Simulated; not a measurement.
# LaIn2Rh (Cmcm): melt, quench and glass

Aim: pack the atoms of LaIn2Rh (Cmcm) at random at 1.15 times the crystal's volume, melt them at 2760 K, quench, and relax to a glass.

Program: an electronic-structure code. Level of theory: DFT PBEsol, scalar-relativistic, plane waves, PAW. These are calculated values, not measurements.

### Step 1. The system as given

The cell holds 24 atoms (In12La6Rh6): a = 8.528 Å, b = 8.528 Å, c = 8.528 Å, α = 90.00°, β = 90.00°, γ = 90.00°.

The coordinates of this cell stand in the input of its own run.

The host was relaxed before at PBEsol: a = 4.486 Å, b = 10.047 Å, c = 7.976 Å, α = 90.00°, β = 90.00°, γ = 90.00° (conventional cell), 22.468 Å³/atom.

### Step 2. Relaxing the overlaps of the random packing

Input file input.yaml:

```yaml
crystal:
  lattice:
    - [8.5275336134, 0.0, 0.0]
    - [0.0, 8.5275336134, 0.0]
    - [0.0, 0.0, 8.5275336134]
  atoms:
    - { symbol: In, position: [0.4692854567, 0.2066251336, 0.8150704858] }
    - { symbol: In, position: [0.1478495247, 0.2164202374, 0.2505576055] }
    - { symbol: In, position: [0.4169677546, 0.8675849845, 0.5496266386] }
    - { symbol: In, position: [0.418576595, 0.8509560741, 0.1656934494] }
    - { symbol: In, position: [0.012519176, 0.3531611945, 0.8974274694] }
    - { symbol: In, position: [0.1058113447, 0.5820148348, 0.2620238978] }
    - { symbol: In, position: [0.8566271269, 0.123736351, 0.6541096803] }
    - { symbol: In, position: [0.5964961566, 0.7055649352, 0.8861698775] }
    - { symbol: In, position: [0.5908065702, 0.5545067639, 0.3519648138] }
    - { symbol: In, position: [0.5190153979, 0.2918732866, 0.1182833614] }
    - { symbol: In, position: [0.7637254145, 0.9070722865, 0.0968568844] }
    - { symbol: In, position: [0.2229259425, 0.482337173, 0.5450320323] }
    - { symbol: La, position: [0.000350762, 0.8810854147, 0.4219889866] }
    - { symbol: La, position: [0.0857978742, 0.7999328493, 0.0027903128] }
    - { symbol: La, position: [0.9456360339, 0.6222796963, 0.7044745999] }
    - { symbol: La, position: [0.8244110229, 0.3162523654, 0.2646913844] }
    - { symbol: La, position: [0.1954921442, 0.0947352515, 0.6589050675] }
    - { symbol: La, position: [0.3129302051, 0.5181310094, 0.8657603345] }
    - { symbol: Rh, position: [0.5202148024, 0.2891051446, 0.5039656096] }
    - { symbol: Rh, position: [0.7857032616, 0.546574631, 0.0488336844] }
    - { symbol: Rh, position: [0.1767937223, 0.0976573142, 0.9285058132] }
    - { symbol: Rh, position: [0.7106111178, 0.859449914, 0.4142488517] }
    - { symbol: Rh, position: [0.7609313752, 0.1545053786, 0.9384113909] }
    - { symbol: Rh, position: [0.1745457255, 0.7608428253, 0.6523846883] }
basis:
  ecutwfc: 420
kpoints:
  mp_grid: { grid: [1, 1, 1] }
hamiltonian:
  xc: pbesol
scf:
  occupations: { method: gaussian, width: 0.1 }
  convergence: { dr2_threshold: 0.0001 }
output:
  forces: true
  stress: false
  eigenvalues: true
relax:
  adjacent_minimum: "off"
  f_tol: 0.3
  max_steps: 10
```

Command:

```bash
dft run input.yaml --threads 8 --pin off --max-ram 14336MiB --backend cpu --events-out ev --progress --plain --runs-dir out
```

What it wrote:

```text
Warning: scf.convergence.dr2_threshold = 1e-4 eV is looser than this run's default, which is 1e-7 eV or tighter. The error in the forces grows as the threshold's square root, so leave the key out unless less accurate forces are enough
Warning: RAYON_NUM_THREADS=8 ignored (pool sized by the plan → 8); use --threads N
Engine: dft, aarch64-unknown-linux-gnu
Pseudopotentials: kind: paw
Pseudopotential: In, paw, valence charge 13, recommended cutoff 420 eV (normal), In.paw
Pseudopotential: La, paw, valence charge 11, recommended cutoff 420 eV (normal), La.paw
Pseudopotential: Rh, paw, valence charge 17, recommended cutoff 420 eV (normal), Rh.paw
Functional definition: PBEsol
  exchange = pbesol_x
  correlation = pbesol_c
Crystal: 24 atoms, lattice volume = 620.112 Å³
Basis set: ecut = 420 eV, 12149 PW (Γ), exchange–correlation on 120×120×120 points (8 copies of the dense FFT grid, shifted against one another)
Bands: 195, of which v1, the nominal top of the filled ones, is band 162 counted from 1 (161 counted from 0)
Symmetry: 1 space group operations
Space group: P1 (ITA 1), of the structure as read, at distance tolerance 8.5e-5 Å
k-points: 1
Non-local potential: In, projectors of the file, l = 0: 2, l = 1: 2, l = 2: 2, l = 3: 2
Non-local potential: La, projectors of the file, l = 0: 3, l = 1: 2, l = 2: 2, l = 3: 3
Non-local potential: Rh, projectors of the file, l = 0: 3, l = 1: 2, l = 2: 2, l = 3: 1
PAW form: soft (Blöchl's): semilocal exchange-correlation on the pseudo side does not see the compensation charge
PAW frozen core: In, regenerated for the run's functional, and the local potential with it (the file was generated under x = pbe(κ = 0.804, μ = 0.2195149727645171), c = pbe(β = 0.06672455060314922))
PAW frozen core: La, regenerated for the run's functional, and the local potential with it (the file was generated under x = pbe(κ = 0.804, μ = 0.2195149727645171), c = pbe(β = 0.06672455060314922))
PAW frozen core: Rh, regenerated for the run's functional, and the local potential with it (the file was generated under x = pbe(κ = 0.804, μ = 0.2195149727645171), c = pbe(β = 0.06672455060314922))
PAW one-centre angular grid: In, 590 points (default); XC on 64 Gauss nodes
PAW one-centre angular grid: La, 590 points (default); XC on 64 Gauss nodes
PAW one-centre angular grid: Rh, 590 points (default); XC on 64 Gauss nodes
Initial density: superposition of atomic densities (neutral atoms: chi_scale 0, normalization atom), corrected by the library's trained network
Initial wavefunctions: pseudopotential atomic-orbital guess
Functional: x = pbesol(κ = 0.804, μ = 0.12345679012345678), c = pbesol(β = 0.046)
SCF iter   1: F=—  HF=-141301.143365 eV  |F-HF|=—  |Δ(HF+E_count)|=         —  Δρ=1.37e-2  dr2=1.54e0  ethr=1.77e-3  ⟨swp⟩=5.0  Hψ=703  notcnv=0
preconditioner: auto → Kerker (q_TF=auto, 2.449 Å⁻¹)  [metal: Δε(μ)=0.074 eV  Ē_g=11.340 eV  σ=0.100 eV  W_gap=0.39  n_scr=170 (ndim 8)  ℏωp=24.2 eV  f_vac=0.005  D(μ)=25.67/eV (n_scr^D=202)]
SCF iter   2: F=—  HF=-141300.966269 eV  |F-HF|=—  |Δ(HF+E_count)|=   1.77e-1  Δρ=6.57e-3  dr2=4.64e-1  ethr=4.77e-4  ⟨swp⟩=2.0  Hψ=234  notcnv=0  defer=18
SCF iter   3: F=—  HF=-141300.887836 eV  |F-HF|=—  |Δ(HF+E_count)|=   7.84e-2  Δρ=1.47e-3  dr2=3.42e-2  ethr=1.43e-4  ⟨swp⟩=2.0  Hψ=334  notcnv=0  defer=18
SCF iter   4: F=—  HF=-141300.881765 eV  |F-HF|=—  |Δ(HF+E_count)|=   6.07e-3  Δρ=5.63e-4  dr2=4.54e-3  ethr=1.06e-5  ⟨swp⟩=2.0  Hψ=358  notcnv=0  defer=23
SCF iter   5: F=—  HF=-141300.881137 eV  |F-HF|=—  |Δ(HF+E_count)|=   6.28e-4  Δρ=2.32e-4  dr2=5.87e-4  ethr=1.40e-6  ⟨swp⟩=2.0  Hψ=326  notcnv=0  defer=23
SCF iter   6: F=-141300.881044 eV  HF=-141300.881077 eV  |F-HF|=3.30e-5  |Δ(HF+E_count)|=   6.01e-5  Δρ=7.86e-5  dr2=7.00e-5  ethr=3.09e-8  ⟨swp⟩=12.0  Hψ=1231  notcnv=0
SCF 1 converged in 6 iterations: F = -141300.881044 eV  dr2 = 7.00e-5
relax step   1: F+E_penalty+E_count = -141300.88104441 eV  Δ(F+E_penalty+E_count) = +0.000e0 eV  max|allowed force component| = 4.400e0 eV/Å  Δτ_max = 0.0000 Å  (6 SCF iters, accepted)
[... 12 lines left out ...]
relax step   2: F+E_penalty+E_count = -141305.24664089 eV  Δ(F+E_penalty+E_count) = -4.366e0 eV  max|allowed force component| = 2.234e0 eV/Å  Δτ_max = 0.1948 Å  (7 SCF iters, accepted)
[... 20 lines left out ...]
relax step   4: F+E_penalty+E_count = -141309.83649736 eV  Δ(F+E_penalty+E_count) = -1.832e0 eV  max|allowed force component| = 1.152e0 eV/Å  Δτ_max = 0.1965 Å  (6 SCF iters, accepted)
[... 1 line left out ...]
relax step   6: F+E_penalty+E_count = -141312.02595096 eV  Δ(F+E_penalty+E_count) = -1.000e0 eV  max|allowed force component| = 4.446e-1 eV/Å  Δτ_max = 0.1917 Å  (6 SCF iters, accepted)
[... 1 line left out ...]
relax step   8: F+E_penalty+E_count = -141313.28940006 eV  Δ(F+E_penalty+E_count) = -5.766e-1 eV  max|allowed force component| = 3.171e-1 eV/Å  Δτ_max = 0.1995 Å  (6 SCF iters, accepted)
[... 18 lines left out ...]
relax step  10: F+E_penalty+E_count = -141314.02002237 eV  Δ(F+E_penalty+E_count) = -3.171e-1 eV  max|allowed force component| = 4.565e-1 eV/Å  Δτ_max = 0.1944 Å  (6 SCF iters, accepted)
Step failed. What follows is not a result of the run: it is the report of the last solve that finished, which converged after 6 SCF iterations.
Free energy (F): -141314.020022 eV
Harris-Foulkes:  -141314.020039 eV  (|F-HF|=1.68e-5)
Internal energy: -141313.952344 eV  (E = F + TS)
E sigma→0 (E₀):  -141313.986183 eV
Entropy (-TS):   -0.067678 eV (-2.820 meV/atom)
Fermi energy:    11.640530 eV
--- Per-component energies (eV) ---
  E_band       = -1779.403851
  E_kinetic    = 7529.797570
  E_local      = -32552.937890  (includes V_loc(G=0)·N_el)
  E_nonlocal   = 7158.988492
  E_hartree    = 12745.878337
  E_xc         = -4720.753500
  E_vxc        = -3755.748747  (∫ρ·V_xc dr)
  E_paw        = -102123.056412  (= ΣΔE_a)
  E_vpaw       = -5651.202067  (= ΣTr[D̂ρ^β])
  E_aug_tail   = 0.005351  (compensation charges beyond the density's cutoff)
  E_ewald      = -29357.379378
  E_core_change = 5.505085  (= ΣΔE_core)
  E_smearing   = -0.067678  (= −TS)
  E_closure    = -0.000000  (closes the sum)
  Σ components = -141314.020022   (vs F -141314.020022, Δ=0.00e0)
--- Forces (eV/Å), atoms counted from 1 ---
  atom   1  In     0.06225572     0.10349786    -0.04402924
  atom   2  In     0.19703193    -0.02811102    -0.02797273
  atom   3  In    -0.09204108    -0.12232710    -0.00523799
  atom   4  In     0.22852898     0.29663888    -0.25803166
  atom   5  In    -0.10803541     0.00200425     0.12720611
  atom   6  In    -0.02808656    -0.13797580    -0.05853296
  atom   7  In     0.04293989    -0.07697167    -0.03634166
  atom   8  In    -0.05921502     0.12483091     0.16425937
  atom   9  In     0.02444468    -0.08430292    -0.02787565
  atom  10  In     0.11106954     0.05535635     0.08682511
  atom  11  In     0.01327470     0.08992530     0.16966531
  atom  12  In    -0.20040011     0.01839620    -0.11031413
  atom  13  La     0.01160884    -0.45654794     0.17146258
  atom  14  La     0.01111234    -0.12946493    -0.01349513
  atom  15  La    -0.06100241     0.12710772     0.10652488
  atom  16  La    -0.40323951     0.38495442    -0.12700289
  atom  17  La     0.10790102    -0.06547282     0.00463073
  atom  18  La     0.06336919     0.09892325    -0.05094087
  atom  19  Rh     0.05327183    -0.15922651    -0.07656299
  atom  20  Rh     0.05834674    -0.02030471     0.10431456
  atom  21  Rh    -0.03397093     0.12186755    -0.04242604
  atom  22  Rh     0.00300615     0.01135631    -0.08948782
  atom  23  Rh    -0.05621617    -0.12659063     0.01636785
  atom  24  Rh     0.05838352    -0.02779298     0.01564892
  max |Σ_I F_I| component: 4.34e-3 eV/Å
--- Band table (eV) ---
[... 1 line left out ...]
End of that report.
Error: geometry relaxation did not converge after 10 steps: max|allowed force component| = 4.57e-1 eV/Å (threshold 3.0e-1). Raise `relax.max_steps` over both its present limit and 10, loosen `relax.f_tol`, or start from a geometry closer to equilibrium. Where this run's directory can be resumed (`checkpoint.write`), a resume goes on for up to `relax.max_steps` more
```

It took 21 s on 8 threads of Arm Neoverse V1, shared host; peak memory 0.83 GiB.

Step by step:

```
step  energy from step 1 (eV/cell)  largest force component (eV/Å)
   1                        0.0000                          4.4004
   2                       -4.3656                          2.2336
   3                       -7.1233                          1.4085
   4                       -8.9555                          1.1524
   5                      -10.1449                          0.8985
   6                      -11.1449                          0.4446
   7                      -11.8317                          0.4725
   8                      -12.4084                          0.3171
   9                      -12.8219                          0.3235
  10                      -13.1390                          0.4565
```

Step 1 is the start. After 10 steps the program gave up without meeting its thresholds.

The atom that moved most is In11, by 1.25 Å.

### Step 3. The hot run at 2760 K

Input file input.yaml:

```yaml
crystal:
  lattice:
    - [8.5275336134, 0.0, 0.0]
    - [0.0, 8.5275336134, 0.0]
    - [0.0, 0.0, 8.5275336134]
  atoms:
    - { symbol: In, position: [0.5111890727, 0.2004044871, 0.7882401061] }
    - { symbol: In, position: [0.2418706385, 0.1987020019, 0.2875357766] }
    - { symbol: In, position: [0.4632674791, 0.8660649532, 0.5559675535] }
    - { symbol: In, position: [0.3703424863, 0.8685145478, 0.0950001532] }
    - { symbol: In, position: [-0.0248218312, 0.3422724708, 0.9373187328] }
    - { symbol: In, position: [0.1082409102, 0.5728991783, 0.1638634409] }
    - { symbol: In, position: [0.7606526452, 0.0686805853, 0.5976103093] }
    - { symbol: In, position: [0.6576916907, 0.7433247745, 0.9218412212] }
    - { symbol: In, position: [0.5654187035, 0.533487431, 0.3977336418] }
    - { symbol: In, position: [0.5366497756, 0.2846145334, 0.1252835871] }
    - { symbol: In, position: [0.6811959077, 0.9570010943, 0.2072871337] }
    - { symbol: In, position: [0.2317163543, 0.4945890795, 0.4775379593] }
    - { symbol: La, position: [0.0549355794, 0.8824417869, 0.3936837018] }
    - { symbol: La, position: [0.0199593467, 0.9152482246, -0.0414206517] }
    - { symbol: La, position: [0.8780486058, 0.5834729273, 0.6546558774] }
    - { symbol: La, position: [0.8859926378, 0.2950040556, 0.3079762706] }
    - { symbol: La, position: [0.1404956057, 0.1556723269, 0.6623606844] }
    - { symbol: La, position: [0.3115784845, 0.5474367164, 0.8351645766] }
    - { symbol: Rh, position: [0.4885650633, 0.2452587225, 0.4801985176] }
    - { symbol: Rh, position: [0.7745015499, 0.5115221115, 0.1395236951] }
    - { symbol: Rh, position: [0.2583389406, 0.1930247449, 0.9715326114] }
    - { symbol: Rh, position: [0.7580460298, 0.7654935525, 0.4522435413] }
    - { symbol: Rh, position: [0.7730416905, 0.0981126593, 0.932365718] }
    - { symbol: Rh, position: [0.1671071689, 0.7591622963, 0.6542728828] }
basis:
  ecutwfc: 420
kpoints:
  mp_grid: { grid: [1, 1, 1] }
hamiltonian:
  xc: pbesol
scf:
  occupations: { method: gaussian, width: 0.1 }
  convergence: { dr2_threshold: 1.0e-06 }
output:
  forces: true
  stress: true
  eigenvalues: true
md:
  timestep: 3.0
  n_steps: 120
  ensemble: nvt_langevin
  friction: 0.02
  temperature: 2760
  initial_velocities: maxwell_boltzmann
  seed: 780630
```

Command:

```bash
dft run input.yaml --threads 8 --pin off --max-ram 14336MiB --backend cpu --events-out ev --progress --plain --runs-dir out
```

What it wrote (excerpt; [...] marks lines left out):

```text
Warning: md: disabling space-group detection — thermal motion breaks the input geometry's symmetry, so no spatial operation reduces the k-mesh or symmetrises the density; time reversal is kept, so that k and −k are solved as one point where they differ and the mesh holds both, and exact [...]
Warning: scf.convergence.dr2_threshold = 1e-6 eV is looser than this run's default, which is 1e-7 eV or tighter. The error in the forces grows as the threshold's square root, so leave the key out unless less accurate forces are enough
Warning: output.stress: scf.convergence.dr2_threshold = 1e-6 eV is looser than the 2.4e-9 eV advised for a printed stress (1e-10 eV for each atom of the cell: 24). What an SCF threshold leaves in a stress goes as its square root, and in the free energy as the threshold itself, and one [...]
Warning: RAYON_NUM_THREADS=8 ignored (pool sized by the plan → 8); use --threads N
[...]
md step     0: t =     0.00 fs  T =  2645.0 K  F+E_penalty+E_count = -141314.02003830 eV  E_kin = 8.205425 eV  P_inst = -0.4854 GPa  (9 SCF iters)
[...]
md step     9: t =    27.00 fs  T =  2262.9 K  F+E_penalty+E_count = -141311.97021066 eV  E_kin = 7.020044 eV  P_inst = 1.9355 GPa  (6 SCF iters)
[...]
md step    18: t =    54.00 fs  T =  1623.1 K  F+E_penalty+E_count = -141310.34002279 eV  E_kin = 5.035167 eV  P_inst = 2.5920 GPa  (6 SCF iters)
[...]
md step    27: t =    81.00 fs  T =  2048.6 K  F+E_penalty+E_count = -141309.59482501 eV  E_kin = 6.355370 eV  P_inst = 2.4207 GPa  (5 SCF iters)
[...]
md step    36: t =   108.00 fs  T =  2119.0 K  F+E_penalty+E_count = -141309.58914441 eV  E_kin = 6.573726 eV  P_inst = 2.0745 GPa  (5 SCF iters)
md step    37: t =   111.00 fs  T =  2320.7 K  F+E_penalty+E_count = -141309.61030142 eV  E_kin = 7.199250 eV  P_inst = 2.1674 GPa  (5 SCF iters)
```

### Step 4. The log goes on: liquid at 2760 K

The log, continued (excerpt; [...] marks lines left out):

```text
md step    38: t =   114.00 fs  T =  2523.4 K  F+E_penalty+E_count = -141309.65235982 eV  E_kin = 7.828339 eV  P_inst = 2.2495 GPa  (6 SCF iters)
[...]
md step    58: t =   174.00 fs  T =  2758.0 K  F+E_penalty+E_count = -141308.57039856 eV  E_kin = 8.555948 eV  P_inst = 2.9005 GPa  (6 SCF iters)
[...]
md step    78: t =   234.00 fs  T =  2765.3 K  F+E_penalty+E_count = -141306.90178444 eV  E_kin = 8.578709 eV  P_inst = 5.8318 GPa  (6 SCF iters)
[...]
  atom   7  In    -0.65730321     0.15351143     0.49822610
  atom   8  In     0.71460434     0.20088135     0.23030427
[...]
--- Stress (GPa, compression-positive) ---
        6.593524      -0.771999       0.086210
       -0.771999       4.282064       2.299571
        0.086210       2.299573      -0.330558
  P = ⅓ Tr σ = 3.5150 GPa (35.150 kbar)
--- Band table (eV) ---
[...]
--- MD trajectory: 120 steps, t = 0.0 → 360.0 fs ---
  final state: T = 3179.7 K   F+E_penalty+E_count = -141306.58508078 eV   E_kin = 9.864129 eV
```

Run time: 4 min. Hardware: 8 threads of Arm Neoverse V1, shared host; peak memory 0.89 GiB.

### Step 5. The trajectory

One step in 7; energies are changes from step 0; msd is the mean square displacement from the start, the centre of mass held:

```
time (fs)  T (K)  potential energy change (meV/atom)  pressure (GPa)  msd La (Å²)  msd Rh (Å²)  msd In (Å²)
      0.0   2645                                 0.0            -0.5        0.000        0.000        0.000
     21.0   2592                                56.8             1.4        0.020        0.030        0.020
     42.0   1572                               133.3             2.4        0.065        0.062        0.059
     63.0   2028                               166.9             2.7        0.096        0.067        0.089
     84.0   2082                               185.0             2.4        0.120        0.061        0.120
    105.0   2208                               185.8             2.1        0.142        0.077        0.141
    126.0   3318                               170.1             2.5        0.190        0.090        0.162
    147.0   2287                               180.1             2.5        0.216        0.129        0.189
    168.0   2474                               221.2             2.8        0.272        0.178        0.210
    189.0   2698                               242.4             2.9        0.328        0.223        0.254
    210.0   2731                               246.4             3.5        0.400        0.284        0.319
    231.0   2411                               290.0             5.3        0.500        0.399        0.367
    252.0   2351                               305.3             6.6        0.633        0.570        0.408
    273.0   3432                               237.8             6.2        0.685        0.675        0.487
    294.0   2461                               274.6             6.0        0.731        0.732        0.558
    315.0   2709                               320.1             6.9        0.781        0.749        0.628
    336.0   2396                               345.3             6.7        0.878        0.738        0.672
    357.0   2801                               317.3             5.3        0.984        0.722        0.662
    360.0   3180                               309.8             5.2        0.993        0.722        0.656
```

time (fs), T (K) and a bar:
```
      0.0       2645 ##################
     15.0       2595 #################
     30.0       2093 ########
     48.0       1646 
     63.0       2028 #######
     78.0       1804 ###
     93.0       2415 ##############
    111.0       2321 ############
    126.0       3318 ##############################
    141.0       2894 ######################
    156.0       2146 #########
    171.0       2612 #################
    189.0       2698 ###################
    204.0       2939 #######################
    219.0       2415 ##############
    234.0       2765 ####################
    249.0       2694 ###################
    267.0       3117 ##########################
    282.0       2380 #############
    297.0       2537 ################
    312.0       2881 ######################
    330.0       2478 ###############
    345.0       1855 ####
    360.0       3180 ############################
```

Pair distribution over the second half of the run:

```
r (Å)  g In–In  g In–La  g In–Rh
 0.68     0.00     0.00     0.00
 0.84     0.00     0.00     0.00
 1.00     0.00     0.00     0.00
 1.16     0.00     0.00     0.00
 1.32     0.00     0.00     0.00
 1.48     0.00     0.00     0.00
 1.64     0.00     0.00     0.00
 1.80     0.00     0.00     0.00
 1.96     0.00     0.00     0.00
 2.12     0.00     0.00     0.02
 2.28     0.01     0.00     0.64
 2.44     0.28     0.00     2.57
 2.60     0.66     0.11     3.11
 2.76     1.86     0.40     2.18
 2.92     1.50     1.04     2.25
 3.08     1.40     1.36     1.39
 3.24     1.11     2.78     0.76
 3.40     1.42     2.23     0.78
 3.56     1.46     1.80     0.44
 3.72     1.16     1.34     0.34
 3.88     0.97     1.23     0.60
 4.04     1.24     1.20     0.84
 4.20     0.90     0.94     0.54
```

First peaks of g(r) (not always the tallest), and, where a minimum follows, the mean number of second-named atoms round a first-named one up to the next minimum:

```
 pair  peak (Å)  height  minimum (Å)  neighbours
In–In      2.76     1.9            -           -
In–La      3.24     2.8            -           -
In–Rh      2.52     3.5         3.64         2.2
```

[end of part 1 of 4]
